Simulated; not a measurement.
**Hg in [Hg]: an all-electron calculation**

What are the levels of neutral mercury, how large are its shells, and how does its energy divide?

Program: a radial shooting solver on a logarithmic mesh, Libxc functionals. Level of theory: scalar-relativistic Kohn-Sham, exchange-only B88, spin-polarised, spherical densities, finite nucleus. These are calculated values, not measurements, unless marked.

### Step 1. The atom as given

| Item | Value |
| --- | --- |
| element | mercury (Z = 80) |
| charge | 0 |
| electrons | 80 |
| configuration | [Hg] |
| nuclear rms radius | 5.4648 fm |

The outer shells:

Hg
```
[Xe] core
4f [↑↓][↑↓][↑↓][↑↓][↑↓][↑↓][↑↓]
5d [↑↓][↑↓][↑↓][↑↓][↑↓]
6s [↑↓]
```

### Step 2. The run

Input:

```text
Z 80
configuration [Hg] 6p0 7s0
relativity scalar-relativistic
functional b88,
spin polarised
nucleus finite rms 5.4648 fm
c 137.035999084
```

Started as:

```console
> python run_ks.py task.json out
```

The same process makes all the runs of this session.

**Question.** What will this run give?

As calculated:

| quantity | value |
| --- | --- |
| total energy | -19614.6482 hartree |
| exchange-correlation share of it | 1.87 % |
| −T/E | 1.1221 |
| highest occupied level | 6s, -6.050 eV |
| most extended occupied level | 6s up, <r> = 2.74 bohr |
| radius at density 0.001 e/bohr³ | 4.35 bohr |
| maxima of the radial density | 4 |
| ionisation energy, NIST | 10.438 (exp.) eV |

6 principal shells are occupied and 4 maxima appear in the radial density; where shells overlap, one shows as a shoulder or not at all. Relativity lifts −T/E to 1.122. Minus the highest eigenvalue, 6.050 eV, is 58 % of the tabulated ionisation energy (10.438 eV); the potential of a semilocal functional falls off too fast, so its top eigenvalue is too shallow. 

**Sources of the measured values.**

From NIST: ionisation energy of Hg 10.4375 eV.

Time and hardware: the run behind this took 0.3 s (wall time) on one thread (processor not recorded).
